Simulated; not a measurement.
# TiO: In on a Ti site, part 2 of 3

Aim: put In on a Ti site into a supercell of TiO (P-62m host), relax it, and see where its spin, its levels and any extra charge sit.

DFT PBE, scalar-relativistic, plane waves, PAW.

### 4 The neutral defect

Contents of input.yaml:

```yaml
crystal:
  lattice:
    - [7.483632, 4.320677, 0.0]
    - [-7.483632, 4.320677, 0.0]
    - [0.0, 0.0, 8.61994]
  atoms:
    - { symbol: In, position: [-0.0003949375, 0.3334542669, 0.1666723942], spin: 0.2 }
    - { symbol: Ti, position: [-0.0004203722, 0.333458124, 0.5071911646] }
    - { symbol: Ti, position: [-0.0004165694, 0.3334576377, 0.8261968769] }
    - { symbol: Ti, position: [0.332909809, 0.0001141429, 0.1666837241] }
    - { symbol: Ti, position: [0.3329069862, 0.0001180115, 0.5001833471] }
    - { symbol: Ti, position: [0.3329092974, 0.0001184912, 0.8331847268] }
    - { symbol: Ti, position: [0.6662469121, 0.6667907264, 0.1666835197] }
    - { symbol: Ti, position: [0.6662454686, 0.666792775, 0.4994131091] }
    - { symbol: Ti, position: [0.6662450414, 0.6667931392, 0.8339555521] }
    - { symbol: Ti, position: [-0.0001214488, 0.6674336884, 0.1666814877] }
    - { symbol: Ti, position: [-9.52107e-05, 0.6710459289, 0.5031435192] }
    - { symbol: Ti, position: [-9.92856e-05, 0.6710489445, 0.8302225275] }
    - { symbol: Ti, position: [0.333257297, 0.3331489218, 0.1666874945] }
    - { symbol: Ti, position: [0.3368555675, 0.3331261278, 0.5031472501] }
    - { symbol: Ti, position: [0.3368553861, 0.3331278521, 0.830220082] }
    - { symbol: Ti, position: [0.6656025157, -0.0002153966, 0.166682551] }
    - { symbol: Ti, position: [0.661975435, -0.0038063676, 0.5031440423] }
    - { symbol: Ti, position: [0.6619752572, -0.0038117677, 0.8302230908] }
    - { symbol: Ti, position: [-0.0012668736, -0.0005820817, -0.0018201883] }
    - { symbol: Ti, position: [-0.0012677199, -0.0005875554, 0.3351960188] }
    - { symbol: Ti, position: [-0.0027292482, -0.001356355, 0.6666915364] }
    - { symbol: Ti, position: [0.3336058643, 0.6666415394, -0.0018142338] }
    - { symbol: Ti, position: [0.3336015651, 0.6666440645, 0.3351942662] }
    - { symbol: Ti, position: [0.334375002, 0.6659519475, 0.6666962685] }
    - { symbol: Ti, position: [0.6663826194, 0.3342946261, -0.0018276197] }
    - { symbol: Ti, position: [0.6663844152, 0.3342900699, 0.3351897011] }
    - { symbol: Ti, position: [0.6670755124, 0.3357555617, 0.6666845537] }
    - { symbol: O, position: [0.073003146, 0.5459297614, -0.0194777671], spin: 0.2 }
    - { symbol: O, position: [0.0729900948, 0.5459004923, 0.3528492783], spin: 0.2 }
    - { symbol: O, position: [0.0717247708, 0.5388574402, 0.6666975135] }
    - { symbol: O, position: [0.4049687984, 0.2019628864, -0.0002812786] }
    - { symbol: O, position: [0.4049700403, 0.2019671101, 0.3336474563] }
    - { symbol: O, position: [0.4061812376, 0.2015505282, 0.666681389] }
    - { symbol: O, position: [0.736229825, 0.868309308, 0.0008209045] }
    - { symbol: O, position: [0.7362310995, 0.8683123073, 0.3325477608] }
    - { symbol: O, position: [0.734442344, 0.8663735982, 0.6666830435] }
    - { symbol: O, position: [0.1310559881, 0.8703276633, -0.000284381] }
    - { symbol: O, position: [0.131054464, 0.8703219162, 0.3336502579] }
    - { symbol: O, position: [0.1314754447, 0.8719563212, 0.6666817171] }
    - { symbol: O, position: [0.4647232751, 0.535257999, 0.0008236042] }
    - { symbol: O, position: [0.4647209362, 0.5352619356, 0.332548808] }
    - { symbol: O, position: [0.4666617784, 0.5354089648, 0.6666866233] }
    - { symbol: O, position: [0.7871053437, 0.1944093788, -0.019484622], spin: 0.2 }
    - { symbol: O, position: [0.787130306, 0.1944128933, 0.3528508624], spin: 0.2 }
    - { symbol: O, position: [0.7941724575, 0.2002069068, 0.66668945] }
    - { symbol: O, position: [0.1386322595, 0.26002256, -0.0194938212], spin: 0.2 }
    - { symbol: O, position: [0.1386183065, 0.2600284633, 0.3528696952], spin: 0.2 }
    - { symbol: O, position: [0.1328293329, 0.2612973276, 0.6666790087] }
    - { symbol: O, position: [0.4626988124, 0.928057594, -0.0002760742] }
    - { symbol: O, position: [0.4627017577, 0.9280566088, 0.3336494279] }
    - { symbol: O, position: [0.4610675033, 0.9268457907, 0.6666852598] }
    - { symbol: O, position: [0.7977714053, 0.596798614, 0.0008179789] }
    - { symbol: O, position: [0.7977710189, 0.5967958478, 0.3325486371] }
    - { symbol: O, position: [0.797618743, 0.5985816121, 0.6666809756] }
magnetization:
  spin_polarized: true
basis:
  ecutwfc: 420
  fft_grid_basis: typed
kpoints:
  mp_grid: { grid: [3, 3, 2] }
hamiltonian:
  xc: pbe
  pseudopotentials: { kind: paw }
scf:
  occupations: { method: gaussian, width: 0.05 }
output:
  forces: true
  stress: false
  eigenvalues: true
  bader: true
  write_density: true
  volumetric_format: npy
  populations: true
```

Launch:

```console
$ dft run input.yaml --threads 8 --pin off --max-ram 16384MiB --backend cpu --events-out ev --progress --plain --runs-dir out
```

Log:

```text
Warning: RAYON_NUM_THREADS=8 ignored (pool sized by the plan → 8); use --threads N
Engine: dft, x86_64-unknown-linux-gnu
Pseudopotentials: kind: paw
Pseudopotential: In, paw, valence charge 13, recommended cutoff 420 eV (normal), In.paw
Pseudopotential: Ti, paw, valence charge 12, recommended cutoff 420 eV (normal), Ti.paw
Pseudopotential: O, paw, valence charge 6, recommended cutoff 420 eV (normal), O.paw
Functional definition: PBE
  parameter kappa = 0.804
  parameter beta = 0.06672455060314922
  exchange = pbe_x(kappa = kappa, mu = beta*pi^2/3)
  correlation = pbe_c(beta = beta)
Crystal: 54 atoms, lattice volume = 557.440 Å³
Basis set: ecut = 420 eV, 10907 PW (Γ), exchange–correlation on 120×120×120 points (8 copies of the dense FFT grid, shifted against one another)
Bands: 299, of which v1, the nominal top of the filled ones, is band 244 counted from 1 (243 counted from 0)
Symmetry: 1 space group operations
Space group: P1 (ITA 1), of the structure as read, at distance tolerance 8.2e-5 Å
Magnetic group: BNS 1.1 (UNI 1), of the structure as read, at distance tolerance 8.2e-5 Å
k-points: 10 of 18 (time reversal used)
Non-local potential: In, projectors of the file, l = 0: 2, l = 1: 2, l = 2: 2, l = 3: 2
Non-local potential: Ti, projectors of the file, l = 0: 3, l = 1: 2, l = 2: 3, l = 3: 1
Non-local potential: O, projectors of the file, l = 0: 2, l = 1: 2, l = 2: 1
PAW form: soft (Blöchl's): semilocal exchange-correlation on the pseudo side does not see the compensation charge
PAW one-centre angular grid: In, 590 points (default); XC on 64 Gauss nodes
PAW one-centre angular grid: Ti, 590 points (default); XC on 64 Gauss nodes
PAW one-centre angular grid: O, 110 points (default); XC on 64 Gauss nodes
Initial density: superposition of atomic densities (chi_scale 0.1, normalization cell, long waves kept (reshape's long-wave potential 0.08 eV rms))
Starting moments: Σ|m| = 1.4 μB on 7 of 54 sites
Initial wavefunctions: pseudopotential atomic-orbital guess
Functional: x = pbe(κ = 0.804, μ = 0.2195149727645171), c = pbe(β = 0.06672455060314922)
SCF iter   1: F=—  HF=-85981.079487 eV  |F-HF|=—  |Δ(HF+E_count)|=         —  Δρ=5.97e-2 (↑5.97e-2 ↓5.62e-2)  dr2=1.18e2  dr2_m=1.53e-1  M=0.027 μB ∫|m|=0.277 μB  β_m=0.30  ethr=3.10e-3  ⟨swp⟩=5.1  Hψ=22450  notcnv=0
Mixer restart at iter 1: flushing history
preconditioner: auto → Kerker (q_TF=auto, 2.668 Å⁻¹)  [metal: Δε(μ)=0.005 eV  Ē_g=9.111 eV  σ=0.050 eV  W_gap=0.06  n_scr=198 (ndim 8)  ℏωp=26.3 eV  f_vac=0.000  D(μ)=11.41/eV (n_scr^D=70)]
spin=Collinear: Kerker preconditioning applied to the charge; magnetization (m = ρ↑ − ρ↓) channel mixes plain (no charge-response kernel on spin).
SCF iter   2: F=—  HF=-85967.164294 eV  |F-HF|=—  |Δ(HF+E_count)|=    1.39e1  Δρ=2.41e-2 (↑2.41e-2 ↓2.25e-2)  dr2=1.20e1  dr2_m=8.66e-2  M=0.016 μB ∫|m|=0.203 μB  β_m=0.31  ethr=3.10e-3  ⟨swp⟩=3.0  Hψ=10536  notcnv=0  defer=940
[... 13 lines left out ...]
SCF iter  16: F=—  HF=-85976.020805 eV  |F-HF|=—  |Δ(HF+E_count)|=   4.42e-8  Δρ=3.89e-6 (↑3.89e-6 ↓3.78e-6)  dr2=7.79e-7  dr2_m=9.28e-11  M=-0.000 μB ∫|m|=0.000 μB  β_m=0.49  ethr=3.16e-10  ⟨swp⟩=2.0  Hψ=6502  notcnv=0  defer=983
SCF iter  17: F=—  HF=-85976.020805 eV  |F-HF|=—  |Δ(HF+E_count)|=   4.38e-9  Δρ=2.03e-6 (↑2.03e-6 ↓1.98e-6)  dr2=1.40e-7  dr2_m=2.65e-11  M=-0.000 μB ∫|m|=0.000 μB  β_m=0.55  ethr=1.60e-10  ⟨swp⟩=2.0  Hψ=6478  notcnv=0  defer=983
SCF iter  18: F=-85976.020805 eV  HF=-85976.020805 eV  |F-HF|=4.01e-8  |Δ(HF+E_count)|=   1.01e-8  Δρ=1.25e-6 (↑1.25e-6 ↓1.23e-6)  dr2=4.95e-8  dr2_m=1.65e-12  M=-0.000 μB ∫|m|=0.000 μB  ethr=2.05e-11  ⟨swp⟩=15.3  Hψ=28723  notcnv=0
SCF 1 converged in 18 iterations: F = -85976.020805 eV  dr2 = 4.95e-8
WARN: the starting moments were not kept: the SCF closed with an absolute magnetisation of 7.0e-6 μB, where they sum to 1.4 μB in size (7 sites). That is at most 0.1 of that sum. Measured as dr2_m measures the in/out step, that magnetisation stands 1.3e-12 eV from none, at or under the dr2_threshold of 1.0e-7 eV: it is no larger than a step whose dr2_m would equal this threshold. The system may hold no moment; this SCF shows only that its start led to no more than that. To try another start: raise the starting moments (crystal.atoms[].spin, magnetization.per_species, magnetization.initial_magnetization, or on a non-collinear deck that types none of these the spinor_matrix: blocks that start its atoms; where the total moment is fixed, keep their sum and leave initial_magnetization as it is; typed ones take the place of any that the run laid by itself, positive ones on a crystal's lanthanoids without a Hubbard term where scf.initial_density.shell_occupations: [] is typed) or, if the notice of its spin-set hold's release reads "site moments contracting" or "site moments show no strong build", lengthen the hold (scf.mixing.spin_hold: { on: { confirm: 4 } }). Each may lead to a state that holds a moment. A second SCF, from the converged charge density, with the starting moments and any scf.initial_density.shell_occupations laid on it anew, would have followed, and was not run: the deck does not ask for one (magnetization.retry_lost_moments is false, the default). To let it run, set magnetization.retry_lost_moments: true and run the deck again, where that key's refused combinations let it; where memory then withholds it, that run's warning says so.
SCF converged after 18 iterations
Magnetization: -0.0000 μB (243.5000 up, 243.5000 down)
Absolute magnetization: 0.0000 μB (∫|ρ↑−ρ↓|, with the PAW one-centre terms)
Spin contamination: 0.0000 ħ² per cell (⟨S²⟩ above its minimum at these occupations)
Per-site moments (μB) at R_I (Å): [(1.4793394902547838e-8, 0.9391518141721391), (8.584770402214214e-9, 0.8576340421847843), (5.499440185728795e-9, 0.8576430962232034), (4.014665664302738e-7, 0.8667601208997366), (-2.4865123503963217e-7, 0.8641296620727368), (-2.6030272798150945e-7, 0.8641298544452557), (4.5597998617629703e-7, 0.8642011732303989), (-1.1509692327147593e-7, 0.8637188468844964), (-1.1407241341514648e-7, 0.8637242042899556), (-4.260421789961464e-7, 0.8653532672165439), (1.3671436212708871e-8, 0.8177199797103604), (2.7706127043861107e-8, 0.8177028237691081), (-4.2569253606492966e-7, 0.8653553392777071), (1.2601539653304418e-8, 0.8176925901285697), (1.7834501492707806e-8, 0.8176738448921531), (-4.1868294852046293e-7, 0.8653410983272279), (1.5182752463468667e-8, 0.8176971355786098), (2.5376193677933973e-8, 0.8176890099291177), (6.373686522933237e-8, 0.8070208636094708), (5.7768696823908685e-8, 0.8070198434536494), (9.615987671777969e-8, 0.8054846228414166), (5.972623130628916e-8, 0.8070299649487764), (4.957538248066799e-8, 0.807019062263524), (9.040895205005288e-8, 0.8054900148626669), (5.191727418030049e-8, 0.8070235166329986), (5.1644758053705203e-8, 0.8070248962879757), (8.80312308049791e-8, 0.8054915523685567), (3.784869566465053e-8, 0.807651786111668), (3.8189700333062345e-8, 0.8076722114751406), (-2.3055108674227964e-8, 0.8109410260970699), (1.8048908849939526e-8, 0.8070235166329986), (1.988627902885006e-8, 0.8070248962879757), (1.8026543842730877e-8, 0.8054915523685567), (5.480381746162628e-9, 0.8104018000478322), (5.387251278646828e-9, 0.8103955662755807), (-1.3783775062281786e-8, 0.8113565648048633), (1.7347249379653696e-8, 0.8070208636094708), (1.6552514472028512e-8, 0.8070198434536494), (1.7113603239105244e-8, 0.8054846228414166), (4.396508511943366e-9, 0.8103943827840292), (6.437390362698582e-9, 0.8103963873709578), (-1.2369159715065192e-8, 0.811360946470363), (4.073300787952238e-8, 0.8076648726295712), (3.97613249237705e-8, 0.8077100880007513), (-2.6700580236022393e-8, 0.8109264104017715), (4.0116594171369116e-8, 0.8076615857358258), (4.136188444562413e-8, 0.8076937457334091), (-2.5568572836233715e-8, 0.8109517552479092), (1.703002172655014e-8, 0.8070299649487764), (1.735890338106548e-8, 0.807019062263524), (1.804611307320446e-8, 0.8054900148626669), (3.94391585760766e-9, 0.8104040912471768), (4.838230493544637e-9, 0.8104094230747979), (-1.4859236885517224e-8, 0.8113494755593529)]
Free energy (F): -85976.020805 eV
Harris-Foulkes:  -85976.020805 eV  (|F-HF|=4.01e-8)
Internal energy: -85976.012988 eV  (E = F + TS)
E sigma→0 (E₀):  -85976.016897 eV
Entropy (-TS):   -0.007816 eV (-0.145 meV/atom)
Fermi energy:    15.869316 eV
--- Per-component energies (eV) ---
  E_band       = -3052.562888
  E_kinetic    = 12169.837418
  E_local      = -27164.835469  (includes V_loc(G=0)·N_el)
  E_nonlocal   = 1858.776781
  E_hartree    = 10834.523252
  E_xc         = -4784.087555
  E_vxc        = -5872.793864  (∫ρ·V_xc dr)
  E_paw        = -35666.265127  (= ΣΔE_a)
  E_vpaw       = -5712.658106  (= ΣTr[D̂ρ^β])
  E_aug_tail   = 0.069465  (compensation charges beyond the density's cutoff)
  E_ewald      = -43224.031754
  E_smearing   = -0.007816  (= −TS)
  E_closure    = 0.000000  (closes the sum)
  Σ components = -85976.020805   (vs F -85976.020805, Δ=0.00e0)
--- Forces (eV/Å), atoms counted from 1 ---
  atom   1  In    -0.00064030    -0.00097217     0.00178198
  atom   2  Ti     0.00051174    -0.00049641     0.00232021
  atom   3  Ti     0.00017131    -0.00070185    -0.00517916
  atom   4  Ti    -0.00045713     0.00003556     0.00019389
  atom   5  Ti     0.00031725    -0.00003024    -0.00212640
  atom   6  Ti    -0.00000055    -0.00020119     0.00182902
  atom   7  Ti    -0.00039087    -0.00042832     0.00038232
  atom   8  Ti    -0.00006124    -0.00033062    -0.00291466
  atom   9  Ti     0.00007053    -0.00036499     0.00265117
  atom  10  Ti    -0.00313598     0.00329563     0.00050315
  atom  11  Ti    -0.00103943     0.00113732    -0.00414071
  atom  12  Ti    -0.00109047     0.00169964     0.00446955
  atom  13  Ti     0.00504390     0.00086909    -0.00012298
  atom  14  Ti     0.00071243    -0.00038576    -0.00456440
  atom  15  Ti     0.00160672    -0.00039635     0.00431056
  atom  16  Ti    -0.00152911    -0.00486084     0.00041340
  atom  17  Ti     0.00023169    -0.00152792    -0.00399770
  atom  18  Ti    -0.00040299    -0.00165012     0.00435680
  atom  19  Ti     0.00072705    -0.00060082    -0.00075279
  atom  20  Ti    -0.00035183     0.00047393     0.00038976
  atom  21  Ti     0.00010903    -0.00173486    -0.00074800
  atom  22  Ti     0.00027419     0.00158332    -0.00095947
  atom  23  Ti     0.00076880     0.00053023     0.00060515
  atom  24  Ti     0.00171171     0.00183921    -0.00084221
  atom  25  Ti    -0.00057014    -0.00003169     0.00003132
  atom  26  Ti     0.00030316     0.00045216     0.00050710
  atom  27  Ti    -0.00229037     0.00050135    -0.00019392
  atom  28  O      0.00074189    -0.00435024    -0.00209974
  atom  29  O     -0.00030968    -0.00263586     0.00232655
  atom  30  O      0.00124025     0.00046894    -0.00071716
  atom  31  O     -0.00160793     0.00076915     0.00016602
  atom  32  O     -0.00128820     0.00026699     0.00003428
  atom  33  O      0.00176831     0.00030657     0.00030675
  atom  34  O      0.00036055     0.00068855    -0.00134484
  atom  35  O      0.00074067     0.00037323     0.00134342
  atom  36  O      0.00033239     0.00128482     0.00016109
  atom  37  O      0.00048175    -0.00099030     0.00033069
  atom  38  O      0.00068760    -0.00080096    -0.00011090
  atom  39  O     -0.00091671     0.00129928     0.00033643
  atom  40  O     -0.00020296    -0.00019931    -0.00131106
  atom  41  O     -0.00000515    -0.00014028     0.00132835
  atom  42  O     -0.00116703    -0.00037149    -0.00009110
  atom  43  O      0.00275154     0.00298966    -0.00148275
  atom  44  O      0.00075895     0.00197483     0.00163247
  atom  45  O     -0.00029558     0.00067376     0.00003264
  atom  46  O     -0.00406168     0.00114171    -0.00163182
  atom  47  O     -0.00244873     0.00095323     0.00145409
  atom  48  O     -0.00032941    -0.00095801     0.00123146
  atom  49  O      0.00089902     0.00090051    -0.00018707
  atom  50  O      0.00017840     0.00118941    -0.00008835
  atom  51  O     -0.00079414    -0.00137173     0.00006832
  atom  52  O      0.00049841    -0.00040817    -0.00122971
  atom  53  O      0.00049923    -0.00049359     0.00113136
  atom  54  O      0.00088619    -0.00026497     0.00020760
  max |Σ_I F_I| component: 2.97e-6 eV/Å
--- Band table (eV; the first three rows and the last of 20) ---
[... 4 lines left out ...]
--- Löwdin populations: 54 sites ---
  site symbol       q [e]    m [muB]
     0     In     12.6846    -0.0000
     1     Ti     11.1611    -0.0000
     2     Ti     11.1612    -0.0000
     3     Ti     11.2028     0.0000
     4     Ti     11.2062    -0.0000
     5     Ti     11.2062    -0.0000
     6     Ti     11.1887     0.0000
     7     Ti     11.2103    -0.0000
     8     Ti     11.2103    -0.0000
     9     Ti     11.1904    -0.0000
    10     Ti     11.1915     0.0000
    11     Ti     11.1914     0.0000
    12     Ti     11.1904    -0.0000
    13     Ti     11.1914     0.0000
    14     Ti     11.1914     0.0000
    15     Ti     11.1904    -0.0000
    16     Ti     11.1914     0.0000
    17     Ti     11.1914     0.0000
    18     Ti     11.3408     0.0000
    19     Ti     11.3408     0.0000
    20     Ti     11.3816     0.0000
    21     Ti     11.3408     0.0000
    22     Ti     11.3408     0.0000
    23     Ti     11.3816     0.0000
    24     Ti     11.3408     0.0000
    25     Ti     11.3408     0.0000
    26     Ti     11.3817     0.0000
    27      O      6.6406     0.0000
    28      O      6.6407     0.0000
    29      O      6.6302    -0.0000
    30      O      6.6375     0.0000
    31      O      6.6375     0.0000
    32      O      6.6318     0.0000
    33      O      6.6411     0.0000
    34      O      6.6411     0.0000
    35      O      6.6367    -0.0000
    36      O      6.6375     0.0000
    37      O      6.6375     0.0000
    38      O      6.6318     0.0000
    39      O      6.6411     0.0000
    40      O      6.6411     0.0000
    41      O      6.6367    -0.0000
    42      O      6.6406     0.0000
    43      O      6.6407     0.0000
    44      O      6.6302    -0.0000
    45      O      6.6406     0.0000
    46      O      6.6407     0.0000
    47      O      6.6302    -0.0000
    48      O      6.6375     0.0000
    49      O      6.6375     0.0000
    50      O      6.6318     0.0000
    51      O      6.6411     0.0000
    52      O      6.6411     0.0000
    53      O      6.6367    -0.0000
  spilling = 0.005436 (of n_electrons = 487.000000)
--- Bader charges: 54 sites ---
  site symbol  charge [e]  shift [e]    m [muB]
     0     In      0.8962     0.0016     0.0000
     1     Ti      1.5270     0.0004     0.0000
     2     Ti      1.5268     0.0004     0.0000
     3     Ti      1.4652     0.0001     0.0000
     4     Ti      1.4115     0.0002     0.0000
     5     Ti      1.4115     0.0002     0.0000
     6     Ti      1.4822     0.0002     0.0000
     7     Ti      1.4449     0.0002     0.0000
     8     Ti      1.4449     0.0002     0.0000
     9     Ti      1.4109     0.0001     0.0000
    10     Ti      1.5051     0.0006     0.0000
    11     Ti      1.5052     0.0006     0.0000
    12     Ti      1.4109     0.0001     0.0000
    13     Ti      1.5052     0.0006     0.0000
    14     Ti      1.5052     0.0006     0.0000
    15     Ti      1.4110     0.0001     0.0000
    16     Ti      1.5051     0.0006     0.0000
    17     Ti      1.5052     0.0006     0.0000
    18     Ti      1.1693     0.0019     0.0000
    19     Ti      1.1693     0.0019     0.0000
    20     Ti      1.0893     0.0019     0.0000
    21     Ti      1.1692     0.0019     0.0000
    22     Ti      1.1693     0.0019     0.0000
    23     Ti      1.0893     0.0019     0.0000
    24     Ti      1.1693     0.0019     0.0000
    25     Ti      1.1692     0.0019     0.0000
    26     Ti      1.0894     0.0019     0.0000
    27      O     -1.3285     0.0008     0.0000
    28      O     -1.3285     0.0008     0.0000
    29      O     -1.3408     0.0008     0.0000
    30      O     -1.3391     0.0007     0.0000
    31      O     -1.3392     0.0007     0.0000
    32      O     -1.3462     0.0009     0.0000
    33      O     -1.3418     0.0007     0.0000
    34      O     -1.3418     0.0007     0.0000
    35      O     -1.3467     0.0008     0.0000
    36      O     -1.3391     0.0007     0.0000
    37      O     -1.3392     0.0007     0.0000
    38      O     -1.3462     0.0009     0.0000
    39      O     -1.3418     0.0007     0.0000
    40      O     -1.3418     0.0007     0.0000
    41      O     -1.3467     0.0008     0.0000
    42      O     -1.3285     0.0008     0.0000
    43      O     -1.3285     0.0008     0.0000
    44      O     -1.3407     0.0008     0.0000
    45      O     -1.3286     0.0008     0.0000
    46      O     -1.3285     0.0008     0.0000
    47      O     -1.3408     0.0008     0.0000
    48      O     -1.3391     0.0007     0.0000
    49      O     -1.3392     0.0007     0.0000
    50      O     -1.3462     0.0009     0.0000
    51      O     -1.3418     0.0007     0.0000
    52      O     -1.3418     0.0007     0.0000
    53      O     -1.3467     0.0008     0.0000
  estimated error of the sums over rays = 8.4e-4 e
```

Run time: 2.2 min. Hardware: 8 threads of Intel Xeon 6975P-C (Granite Rapids), shared host; peak memory 7.2 GiB.

Density of the defect cell less that of the perfect one in a lattice plane of the grid's cell (edges 8.64 and 8.62 Å, at 0.333 of the third edge), which holds In and Ti.

Ten even steps from '0' (-1.12 e/Å³) to '9' (1.74 e/Å³):
```
333455433333334444333333
013444422333333444333331
223333213444333333333332
554333334654333333333346
654333344543333433333345
443333333333334433333334
443333333333334433333334
543333344443333433333344
764333335644333333333346
333333223554333333333333
013444312343333343333331
333455433333334444333333
333234443333334443333333
333102333333333333333333
344333333333333333333344
424433333333333333333443
933433333333333333334434
234333333333333333333444
443212333333333322333334
333123433333334433333333
```
Columns run along the first of these edges and rows up along the second, over one cell in 24 and 20 even steps from the bottom left corner. Atoms in the plane (fractional): In at (1.00, 0.17), Ti at (1.00, 0.51), Ti at (1.00, 0.83), Ti at (0.33, 0.17), Ti at (0.34, 0.50), Ti at (0.34, 0.83), Ti at (0.67, 1.00), Ti at (0.67, 0.34), Ti at (0.67, 0.67).

(Continued in part 3 of 3.)
